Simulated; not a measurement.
# SrMg: single points about a listed cell

A set of self-consistent runs on SrMg under further strains and shifts, swapped elements, distortions that keep the symmetry, to map its energy surface near the listed cell.

Method: DFT PBEsol, scalar-relativistic, plane waves, PAW.

### Step 1. The starting structure

It takes space group Pmmn (No. 59, orthorhombic). Conventional cell: a = 4.149 Å, b = 6.092 Å, c = 6.065 Å, α = 90.00°, β = 90.00°, γ = 90.00°. Sr (site symmetry mm2) has 6 Mg at 3.61 to 3.72 Å and 4 Sr at 3.86 Å as nearest neighbours. Mg (site symmetry mm2) is surrounded by 6 Sr at 3.61 to 3.72 Å and 4 Mg at 3.83 Å.

Structure file:

```cif
data_structure
_symmetry_space_group_name_H-M 'P 1'
_symmetry_Int_Tables_number 1
_cell_length_a 4.1489
_cell_length_b 6.0917
_cell_length_c 6.0652
_cell_angle_alpha 90.000
_cell_angle_beta 90.000
_cell_angle_gamma 90.000
_cell_volume 153.29
loop_
_atom_site_label
_atom_site_type_symbol
_atom_site_fract_x
_atom_site_fract_y
_atom_site_fract_z
_atom_site_occupancy
Sr1 Sr 0.00000 0.00000 0.90423 1
Sr2 Sr 0.50000 0.50000 0.09577 1
Mg1 Mg 0.50000 0.00000 0.41431 1
Mg2 Mg 0.00000 0.50000 0.58569 1
```

The structure comes from the Materials Project (structure only).

### Step 2. A change within the space group

Against the listed cell: strain xx, yy, zz, yz, xz, xy = +1.0, -0.1, +1.8, +0.0, +0.0, +0.0 %; atoms moved by 0.10 Å root mean square, at most 0.14 Å.

Input file input.yaml:

```yaml
crystal:
  lattice:
    - [4.191414102, 0.0, 0.0]
    - [0.0, 6.0864122106, 0.0]
    - [0.0, 0.0, 6.1744067657]
  atoms:
    - { symbol: Sr, position: [0.0, 0.0, 0.9274110557] }
    - { symbol: Sr, position: [0.5, 0.5, 0.0725889443] }
    - { symbol: Mg, position: [0.5, 0.0, 0.4167825916] }
    - { symbol: Mg, position: [0.0, 0.5, 0.5832174084] }
basis:
  ecutwfc: 420
kpoints:
  mp_grid: { grid: [10, 8, 8] }
hamiltonian:
  xc: pbesol
scf:
  occupations: { method: gaussian, width: 0.1 }
output:
  forces: true
  stress: true
  eigenvalues: true
```

On the command line:

```
$ dft run input.yaml --threads 1 --pin off --max-ram 1331MiB --backend cpu --events-out ev --progress --plain --runs-dir out
```

Standard output, cut to the lines that bear on the results:

```text
Warning: RAYON_NUM_THREADS=1 ignored (pool sized by the plan → 1); use --threads N
[...]
Pseudopotentials: kind: paw
Pseudopotential: Sr, paw, valence charge 10, recommended cutoff 420 eV (normal), Sr.paw
Pseudopotential: Mg, paw, valence charge 10, recommended cutoff 420 eV (normal), Mg.paw
Functional definition: PBEsol
[...]
Crystal: 4 atoms, lattice volume = 157.513 Å³
Basis set: ecut = 420 eV, 3071 PW (Γ), exchange–correlation on 60×90×90 points (8 copies of the dense FFT grid, shifted against one another)
Bands: 24, of which v1, the nominal top of the filled ones, is band 20 counted from 1 (19 counted from 0)
Symmetry: 8 space group operations
Space group: Pmmn (ITA 59), of the structure as read, at distance tolerance 5.4e-5 Å
k-points: 150 of 640
[...]
SCF iter   1: F=—  HF=-10808.071599 eV  |F-HF|=—  |Δ(HF+E_count)|=         —  Δρ=1.82e-3  dr2=1.09e-2  ethr=1.77e-3  ⟨swp⟩=7.5  Hψ=19140  notcnv=0
[...]
SCF iter   7: F=-10808.069119 eV  HF=-10808.069119 eV  |F-HF|=4.51e-9  |Δ(HF+E_count)|=   2.24e-8  Δρ=1.72e-6  dr2=9.28e-9  ethr=2.50e-10  ⟨swp⟩=7.1  Hψ=17761  notcnv=0
[...]
SCF converged after 7 iterations
Free energy (F): -10808.069119 eV
[...]
E sigma→0 (E₀):  -10808.058825 eV
Entropy (-TS):   -0.020587 eV (-5.147 meV/atom)
Fermi energy:    4.844438 eV
[...]
--- Forces (eV/Å), atoms counted from 1 ---
  atom   1  Sr     0.00000000     0.00000000    -0.26368182
  atom   2  Sr     0.00000000    -0.00000000     0.26368182
  atom   3  Mg    -0.00000000    -0.00000000     0.12341348
  atom   4  Mg     0.00000000     0.00000000    -0.12341348
[...]
--- Stress (GPa, compression-positive) ---
       -0.757112       0.000000       0.000000
        0.000000      -0.800803       0.000000
        0.000000       0.000000      -2.144467
  P = ⅓ Tr σ = -1.2341 GPa (-12.341 kbar)
--- Band table (eV; the first three rows and the last of 150) ---
  k-point 0: bands = ["-71.1162", "-71.1161", "-38.0687", "-38.0679", "-38.0567", "-38.0548", "-38.0498", "-38.0498", "-31.1978", "-31.1540", "-13.4472", "-13.2132", "-13.2066", "-13.1788", "-13.0608", "-13.0595", "0.2235", "3.3003", "4.0190", "4.6146", "4.7407", "5.9092", "5.9529", "7.1451"]
[...]
```

Run time: 28 s. Hardware: 1 thread of an Arm CPU, shared host; peak memory 0.7 GiB.

### Step 3. A change within a subgroup

What differs from the listed cell: strain xx, yy, zz, yz, xz, xy = -0.3, +7.2, -3.3, +4.2, +0.0, +0.0 %; atoms moved by 0.03 Å root mean square, at most 0.04 Å.

Input file input.yaml:

```yaml
crystal:
  lattice:
    - [4.1377274913, 0.0, 0.0]
    - [0.0, 6.532325529, 0.2540853075]
    - [0.0, 0.2529783658, 5.8671451016]
  atoms:
    - { symbol: Sr, position: [0.0, 0.0059554172, 0.9052655142] }
    - { symbol: Sr, position: [0.5, 0.4940445828, 0.0947344858] }
    - { symbol: Mg, position: [0.5, -0.0025238688, 0.4166823003] }
    - { symbol: Mg, position: [0.0, 0.5025238688, 0.5833176997] }
basis:
  ecutwfc: 420
kpoints:
  mp_grid: { grid: [10, 8, 8] }
hamiltonian:
  xc: pbesol
scf:
  occupations: { method: gaussian, width: 0.1 }
output:
  forces: true
  stress: true
  eigenvalues: true
```

On the command line:

```
$ dft run input.yaml --threads 1 --pin off --max-ram 1331MiB --backend cpu --events-out ev --progress --plain --runs-dir out
```

Standard output, cut to the lines that bear on the results:

```text
Warning: RAYON_NUM_THREADS=1 ignored (pool sized by the plan → 1); use --threads N
[...]
[... 4 set-up lines as earlier in the session ...]
[...]
Crystal: 4 atoms, lattice volume = 158.317 Å³
Basis set: ecut = 420 eV, 3065 PW (Γ), exchange–correlation on 60×90×80 points (8 copies of the dense FFT grid, shifted against one another)
Bands: 24, of which v1, the nominal top of the filled ones, is band 20 counted from 1 (19 counted from 0)
Symmetry: 4 space group operations
Space group: P21/m (ITA 11), of the structure as read, at distance tolerance 5.4e-5 Å
k-points: 204 of 640
[...]
SCF iter   1: F=—  HF=-10808.053094 eV  |F-HF|=—  |Δ(HF+E_count)|=         —  Δρ=1.69e-3  dr2=6.74e-3  ethr=1.77e-3  ⟨swp⟩=7.7  Hψ=26263  notcnv=0
[...]
SCF iter   6: F=-10808.051971 eV  HF=-10808.051971 eV  |F-HF|=1.50e-8  |Δ(HF+E_count)|=   3.23e-8  Δρ=5.67e-6  dr2=5.96e-8  ethr=2.50e-10  ⟨swp⟩=5.9  Hψ=28776  notcnv=0
[...]
SCF converged after 6 iterations
Free energy (F): -10808.051971 eV
[...]
E sigma→0 (E₀):  -10808.041496 eV
Entropy (-TS):   -0.020951 eV (-5.238 meV/atom)
Fermi energy:    4.841478 eV
[...]
--- Forces (eV/Å), atoms counted from 1 ---
  atom   1  Sr    -0.00000000    -0.04259923     0.02624391
  atom   2  Sr     0.00000000     0.04259923    -0.02624391
  atom   3  Mg    -0.00000000    -0.15438346    -0.07361277
  atom   4  Mg     0.00000000     0.15438346     0.07361277
[...]
--- Stress (GPa, compression-positive) ---
       -0.260867       0.000000       0.000000
        0.000000      -2.247796      -0.264329
        0.000000      -0.264329      -0.278178
  P = ⅓ Tr σ = -0.9289 GPa (-9.289 kbar)
--- Band table (eV; the first three rows and the last of 204) ---
[... band rows left out ...]
[...]
```

Run time: 38 s. Hardware: 1 thread of an Arm CPU, shared host; peak memory 0.81 GiB.

### Step 4. Substitution of an element, cell strained: Mg → Be, first probe

What differs from the listed cell: Be takes all sites of Mg, and lengths are scaled by 0.920 as a first guess of the size; strain xx, yy, zz, yz, xz, xy = -4.8, -1.6, -4.4, +0.0, +0.0, +0.0 %; atoms moved by 0.10 Å root mean square, at most 0.13 Å.

Input file input.yaml:

```yaml
crystal:
  lattice:
    - [3.6305581612, 0.0, 0.0]
    - [0.0, 5.5114437978, 0.0]
    - [0.0, 0.0, 5.332816357]
  atoms:
    - { symbol: Sr, position: [0.0, 0.0, 0.9139418627] }
    - { symbol: Sr, position: [0.5, 0.5, 0.0860581373] }
    - { symbol: Be, position: [0.5, 0.0, 0.435502281] }
    - { symbol: Be, position: [0.0, 0.5, 0.564497719] }
basis:
  ecutwfc: 420
kpoints:
  mp_grid: { grid: [6, 4, 4] }
hamiltonian:
  xc: pbesol
scf:
  occupations: { method: gaussian, width: 0.1 }
output:
  forces: true
  stress: true
  eigenvalues: true
```

On the command line:

```
$ dft run input.yaml --threads 1 --pin off --max-ram 1331MiB --backend cpu --events-out ev --progress --plain --runs-dir out
```

Standard output, cut to the lines that bear on the results:

```text
Warning: RAYON_NUM_THREADS=1 ignored (pool sized by the plan → 1); use --threads N
[...]
[... 2 set-up lines as earlier in the session ...]
Pseudopotential: Be, paw, valence charge 2, recommended cutoff 420 eV (normal), Be.paw
[... 1 set-up line as earlier in the session ...]
[...]
Crystal: 4 atoms, lattice volume = 106.708 Å³
Basis set: ecut = 420 eV, 2075 PW (Γ), exchange–correlation on 50×80×72 points (8 copies of the dense FFT grid, shifted against one another)
Bands: 16, of which v1, the nominal top of the filled ones, is band 12 counted from 1 (11 counted from 0)
[... 1 set-up line as earlier in the session ...]
Space group: Pmmn (ITA 59), of the structure as read, at distance tolerance 4.7e-5 Å
k-points: 36 of 96
[...]
SCF iter   1: F=—  HF=-7161.405801 eV  |F-HF|=—  |Δ(HF+E_count)|=         —  Δρ=3.76e-3  dr2=2.29e-2  ethr=1.77e-3  ⟨swp⟩=7.4  Hψ=3768  notcnv=0
[...]
SCF iter   6: F=-7161.400412 eV  HF=-7161.400412 eV  |F-HF|=5.39e-9  |Δ(HF+E_count)|=   6.10e-8  Δρ=5.34e-6  dr2=2.80e-8  ethr=4.17e-10  ⟨swp⟩=7.1  Hψ=3330  notcnv=0
[...]
SCF converged after 6 iterations
Free energy (F): -7161.400412 eV
[...]
E sigma→0 (E₀):  -7161.392204 eV
Entropy (-TS):   -0.016416 eV (-4.104 meV/atom)
Fermi energy:    6.019691 eV
[...]
--- Forces (eV/Å), atoms counted from 1 ---
  atom   1  Sr    -0.00000000     0.00000000    -0.47068847
  atom   2  Sr     0.00000000     0.00000000     0.47068847
  atom   3  Be    -0.00000000     0.00000000    -0.30473022
  atom   4  Be     0.00000000     0.00000000     0.30473022
[...]
--- Stress (GPa, compression-positive) ---
        4.384728       0.000000      -0.000000
        0.000000      -0.889461      -0.000000
       -0.000000      -0.000000      -4.759853
  P = ⅓ Tr σ = -0.4215 GPa (-4.215 kbar)
--- Band table (eV; the first three rows and the last of 36) ---
  k-point 0: bands = ["-29.4275", "-29.2742", "-12.0477", "-11.3920", "-11.3780", "-11.3208", "-11.0741", "-11.0637", "0.9096", "4.1239", "5.5598", "5.7505", "6.0452", "7.5359", "7.7535", "8.3256"]
[...]
```

Wall time 3.4 s (1 thread of an Arm CPU, shared host); peak memory 0.41 GiB.

### Step 5. Substitution of an element, cell strained: Mg → Be

input.yaml, as its differences from that of step 4:

```diff
@@ -13,3 +13,3 @@
 kpoints:
-  mp_grid: { grid: [6, 4, 4] }
+  mp_grid: { grid: [12, 8, 8] }
 hamiltonian:
@@ -22 +22,2 @@
   eigenvalues: true
+  populations: true
```

On the command line:

```
$ dft run input.yaml --threads 1 --pin off --max-ram 1331MiB --backend cpu --events-out ev --progress --plain --runs-dir out
```

Standard output, cut to the lines that bear on the results:

```text
Warning: RAYON_NUM_THREADS=1 ignored (pool sized by the plan → 1); use --threads N
[...]
[... 4 set-up lines as earlier in the session ...]
[...]
Crystal: 4 atoms, lattice volume = 106.708 Å³
Basis set: ecut = 420 eV, 2075 PW (Γ), exchange–correlation on 50×80×72 points (8 copies of the dense FFT grid, shifted against one another)
Bands: 16, of which v1, the nominal top of the filled ones, is band 12 counted from 1 (11 counted from 0)
[... 2 set-up lines as earlier in the session ...]
k-points: 175 of 768
[...]
SCF iter   1: F=—  HF=-7161.393726 eV  |F-HF|=—  |Δ(HF+E_count)|=         —  Δρ=3.71e-3  dr2=2.34e-2  ethr=1.77e-3  ⟨swp⟩=7.3  Hψ=18415  notcnv=0
[...]
E sigma→0 (E₀):  -7161.379059 eV
Entropy (-TS):   -0.018090 eV (-4.523 meV/atom)
Fermi energy:    6.056722 eV
[...]
--- Forces (eV/Å), atoms counted from 1 ---
  atom   1  Sr    -0.00000000     0.00000000    -0.46898587
  atom   2  Sr     0.00000000     0.00000000     0.46898587
  atom   3  Be    -0.00000000     0.00000000    -0.29364394
  atom   4  Be     0.00000000     0.00000000     0.29364394
[...]
--- Stress (GPa, compression-positive) ---
        4.372369       0.000000      -0.000000
        0.000000      -1.184848      -0.000000
       -0.000000      -0.000000      -4.457361
  P = ⅓ Tr σ = -0.4233 GPa (-4.233 kbar)
--- Band table (eV; the first three rows and the last of 175) ---
  k-point 0: bands = ["-29.4139", "-29.2606", "-12.0362", "-11.3811", "-11.3618", "-11.3096", "-11.0624", "-11.0474", "0.9045", "4.1227", "5.5503", "5.7564", "6.0502", "7.5361", "7.7560", "8.3283"]
[...]
--- Löwdin populations: 4 sites ---
  site symbol       q [e]
     0     Sr      9.2277
     1     Sr      9.2277
     2     Be      1.5093
     3     Be      1.5093
  spilling = 0.105250 (of n_electrons = 24.000000)
```

Wall time 19 s (1 thread of an Arm CPU, shared host); peak memory 0.55 GiB.

Per atom:

| atom | Löwdin electrons |
| --- | --- |
| Sr1 | 9.23 |
| Sr2 | 9.23 |
| Be3 | 1.51 |
| Be4 | 1.51 |

The Löwdin counts miss 2.53 of the 24 electrons, which the atomic orbitals do not span, so they are no charges.

### Step 6. A change within a subgroup

The change: strain xx, yy, zz, yz, xz, xy = -9.7, -0.6, -0.9, +0.0, +0.0, +0.0 %; atoms moved by 0.06 Å root mean square, at most 0.08 Å.

Input file input.yaml:

```yaml
crystal:
  lattice:
    - [3.7449107754, 0.0, 0.0]
    - [0.0, 6.0543088883, 0.0]
    - [0.0, 0.0, 6.0130731639]
  atoms:
    - { symbol: Sr, position: [0.0, 0.0, 0.8976022361] }
    - { symbol: Sr, position: [0.5, 0.5, 0.1056525239] }
    - { symbol: Mg, position: [0.5, 0.0, 0.4237396691] }
    - { symbol: Mg, position: [0.0, 0.5, 0.5730055709] }
basis:
  ecutwfc: 420
kpoints:
  mp_grid: { grid: [10, 8, 8] }
hamiltonian:
  xc: pbesol
scf:
  occupations: { method: gaussian, width: 0.1 }
output:
  forces: true
  stress: true
  eigenvalues: true
```

On the command line:

```
$ dft run input.yaml --threads 1 --pin off --max-ram 1331MiB --backend cpu --events-out ev --progress --plain --runs-dir out
```

Standard output, cut to the lines that bear on the results:

```text
Warning: RAYON_NUM_THREADS=1 ignored (pool sized by the plan → 1); use --threads N
[...]
[... 4 set-up lines as earlier in the session ...]
[...]
Crystal: 4 atoms, lattice volume = 136.333 Å³
Basis set: ecut = 420 eV, 2645 PW (Γ), exchange–correlation on 54×90×90 points (8 copies of the dense FFT grid, shifted against one another)
Bands: 24, of which v1, the nominal top of the filled ones, is band 20 counted from 1 (19 counted from 0)
[... 1 set-up line as earlier in the session ...]
Space group: Pmm2 (ITA 25), of the structure as read, at distance tolerance 5.1e-5 Å
k-points: 150 of 640 (time reversal used)
[...]
SCF iter   1: F=—  HF=-10808.064654 eV  |F-HF|=—  |Δ(HF+E_count)|=         —  Δρ=2.30e-3  dr2=1.19e-2  ethr=1.77e-3  ⟨swp⟩=7.5  Hψ=18860  notcnv=0
[...]
SCF iter   6: F=-10808.061173 eV  HF=-10808.061173 eV  |F-HF|=4.62e-8  |Δ(HF+E_count)|=   4.87e-7  Δρ=8.16e-6  dr2=9.87e-8  ethr=2.50e-10  ⟨swp⟩=6.2  Hψ=19836  notcnv=0
[...]
SCF converged after 6 iterations
Free energy (F): -10808.061173 eV
[...]
E sigma→0 (E₀):  -10808.053088 eV
Entropy (-TS):   -0.016169 eV (-4.042 meV/atom)
Fermi energy:    5.965378 eV
[...]
--- Forces (eV/Å), atoms counted from 1 ---
  atom   1  Sr     0.00000000     0.00000000     0.07827310
  atom   2  Sr     0.00000000     0.00000000    -0.16695917
  atom   3  Mg     0.00000000     0.00000000    -0.25458232
  atom   4  Mg     0.00000000     0.00000000     0.34328187
[...]
--- Stress (GPa, compression-positive) ---
        2.494734       0.000000       0.000000
        0.000000      -0.127497       0.000000
        0.000000       0.000000       1.315150
  P = ⅓ Tr σ = 1.2275 GPa (12.275 kbar)
--- Band table (eV; the first three rows and the last of 150) ---
[... band rows left out ...]
[...]
```

It took 42 s on 1 thread of an Arm CPU, shared host; peak memory 0.66 GiB.

### Step 7. One element swapped, cell strained: Sr → Be, first probe

What differs from the listed cell: Be takes all sites of Sr, and lengths are scaled by 0.823 as a first guess of the size; strain xx, yy, zz, yz, xz, xy = +3.1, +3.1, +3.1, +0.0, +0.0, +0.0 %.

Input file input.yaml:

```yaml
crystal:
  lattice:
    - [3.5207896979, 0.0, 0.0]
    - [0.0, 5.1694904398, 0.0]
    - [0.0, 0.0, 5.1469691672]
  atoms:
    - { symbol: Be, position: [0.0, 0.0, 0.904226] }
    - { symbol: Be, position: [0.5, 0.5, 0.095774] }
    - { symbol: Mg, position: [0.5, 0.0, 0.414306] }
    - { symbol: Mg, position: [0.0, 0.5, 0.585694] }
basis:
  ecutwfc: 420
kpoints:
  mp_grid: { grid: [6, 4, 4] }
hamiltonian:
  xc: pbesol
scf:
  occupations: { method: gaussian, width: 0.1 }
output:
  forces: true
  stress: true
  eigenvalues: true
```

On the command line:

```
$ dft run input.yaml --threads 1 --pin off --max-ram 1331MiB --backend cpu --events-out ev --progress --plain --runs-dir out
```

Standard output, cut to the lines that bear on the results:

```text
Warning: RAYON_NUM_THREADS=1 ignored (pool sized by the plan → 1); use --threads N
[...]
[... 4 set-up lines as earlier in the session ...]
[...]
Crystal: 4 atoms, lattice volume = 93.678 Å³
Basis set: ecut = 420 eV, 1859 PW (Γ), exchange–correlation on 48×72×72 points (8 copies of the dense FFT grid, shifted against one another)
Bands: 16, of which v1, the nominal top of the filled ones, is band 12 counted from 1 (11 counted from 0)
[... 1 set-up line as earlier in the session ...]
Space group: Pmmn (ITA 59), of the structure as read, at distance tolerance 4.5e-5 Å
k-points: 36 of 96
[...]
SCF iter   1: F=—  HF=-4001.072514 eV  |F-HF|=—  |Δ(HF+E_count)|=         —  Δρ=1.70e-3  dr2=2.64e-3  ethr=1.77e-3  ⟨swp⟩=6.7  Hψ=6363  notcnv=0  defer=1
[...]
SCF converged after 6 iterations
Free energy (F): -4001.071332 eV
[...]
E sigma→0 (E₀):  -4001.066935 eV
Entropy (-TS):   -0.008794 eV (-2.199 meV/atom)
Fermi energy:    3.028742 eV
[...]
--- Forces (eV/Å), atoms counted from 1 ---
  atom   1  Be     0.00000000    -0.00000000     0.02130741
  atom   2  Be     0.00000000     0.00000000    -0.02130741
  atom   3  Mg     0.00000000    -0.00000000    -0.21224309
  atom   4  Mg     0.00000000     0.00000000     0.21224309
[...]
--- Stress (GPa, compression-positive) ---
      -11.005377       0.000000      -0.000000
        0.000000     -10.623721      -0.000000
       -0.000000      -0.000000     -11.257038
  P = ⅓ Tr σ = -10.9620 GPa (-109.620 kbar)
--- Band table (eV; the first three rows and the last of 36) ---
  k-point 0: bands = ["-72.7337", "-72.7322", "-39.6865", "-39.6766", "-39.6707", "-39.6706", "-39.6623", "-39.6621", "-3.2614", "1.5094", "1.6534", "2.0007", "2.3984", "6.4646", "6.5246", "6.6808", "6.9190", "7.4742", "9.2593", "9.3213"]
[...]
```

Run time: 3.4 s. Hardware: 1 thread of an Arm CPU, shared host; peak memory 0.4 GiB.

### Step 8. Substitution of an element, cell strained: Sr → Be

input.yaml, as its differences from that of step 7:

```diff
@@ -13,3 +13,3 @@
 kpoints:
-  mp_grid: { grid: [6, 4, 4] }
+  mp_grid: { grid: [12, 8, 8] }
 hamiltonian:
```

On the command line:

```
$ dft run input.yaml --threads 1 --pin off --max-ram 1331MiB --backend cpu --events-out ev --progress --plain --runs-dir out
```

Standard output, cut to the lines that bear on the results:

```text
Warning: RAYON_NUM_THREADS=1 ignored (pool sized by the plan → 1); use --threads N
[...]
[... 4 set-up lines as earlier in the session ...]
[...]
Crystal: 4 atoms, lattice volume = 93.678 Å³
Basis set: ecut = 420 eV, 1859 PW (Γ), exchange–correlation on 48×72×72 points (8 copies of the dense FFT grid, shifted against one another)
Bands: 16, of which v1, the nominal top of the filled ones, is band 12 counted from 1 (11 counted from 0)
[... 2 set-up lines as earlier in the session ...]
k-points: 175 of 768
[...]
SCF iter   1: F=—  HF=-4001.082571 eV  |F-HF|=—  |Δ(HF+E_count)|=         —  Δρ=1.62e-3  dr2=2.36e-3  ethr=1.77e-3  ⟨swp⟩=6.9  Hψ=31323  notcnv=0  defer=8
[...]
SCF converged after 6 iterations
Free energy (F): -4001.081399 eV
[...]
E sigma→0 (E₀):  -4001.076915 eV
Entropy (-TS):   -0.008969 eV (-2.242 meV/atom)
Fermi energy:    3.115294 eV
[...]
--- Forces (eV/Å), atoms counted from 1 ---
  atom   1  Be     0.00000000     0.00000000     0.03243369
  atom   2  Be     0.00000000     0.00000000    -0.03243369
  atom   3  Mg     0.00000000    -0.00000000    -0.22018465
  atom   4  Mg     0.00000000     0.00000000     0.22018465
[...]
--- Stress (GPa, compression-positive) ---
      -10.978204       0.000000       0.000000
        0.000000     -10.776966      -0.000000
        0.000000      -0.000000     -11.110549
  P = ⅓ Tr σ = -10.9552 GPa (-109.552 kbar)
--- Band table (eV; the first three rows and the last of 175) ---
  k-point 0: bands = ["-72.7459", "-72.7445", "-39.6980", "-39.6884", "-39.6823", "-39.6822", "-39.6757", "-39.6755", "-3.2613", "1.5073", "1.6547", "2.0023", "2.4016", "6.4671", "6.5247", "6.6812", "6.9196", "7.4758", "9.2592", "9.3245"]
[...]
```

Run time: 14 s. Hardware: 1 thread of an Arm CPU, shared host; peak memory 0.57 GiB.

### Step 9. All points side by side

| step | case | energy (meV/atom) | pressure (GPa) | largest force (eV/Å) | gap on the mesh (eV) |
| --- | --- | --- | --- | --- | --- |
| 2 | a change within the space group | +0.0 | -1.2 | 0.26 | 0.00 |
| 3 | a change within a subgroup | +4.3 | -0.9 | 0.17 | 0.00 |
| 5 | substitution of an element, cell strained: Mg → Be | n/a | -0.4 | 0.47 | 0.00 |
| 6 | a change within a subgroup | +1.4 | 1.2 | 0.34 | 0.00 |
| 8 | substitution of an element, cell strained: Sr → Be | n/a | -11.0 | 0.22 | 0.00 |

Energies are counted from step 2, with the smearing taken to zero. Other atoms or functionals have another zero of energy (n/a). A gap of 0.00 means none on the mesh at this level.

**Reading.** Among the distorted cells of the listed formula and level the largest force, 0.34 eV/Å, acts on Mg4 in step 6. The distorted cells of the listed formula and level show no gap on the mesh.
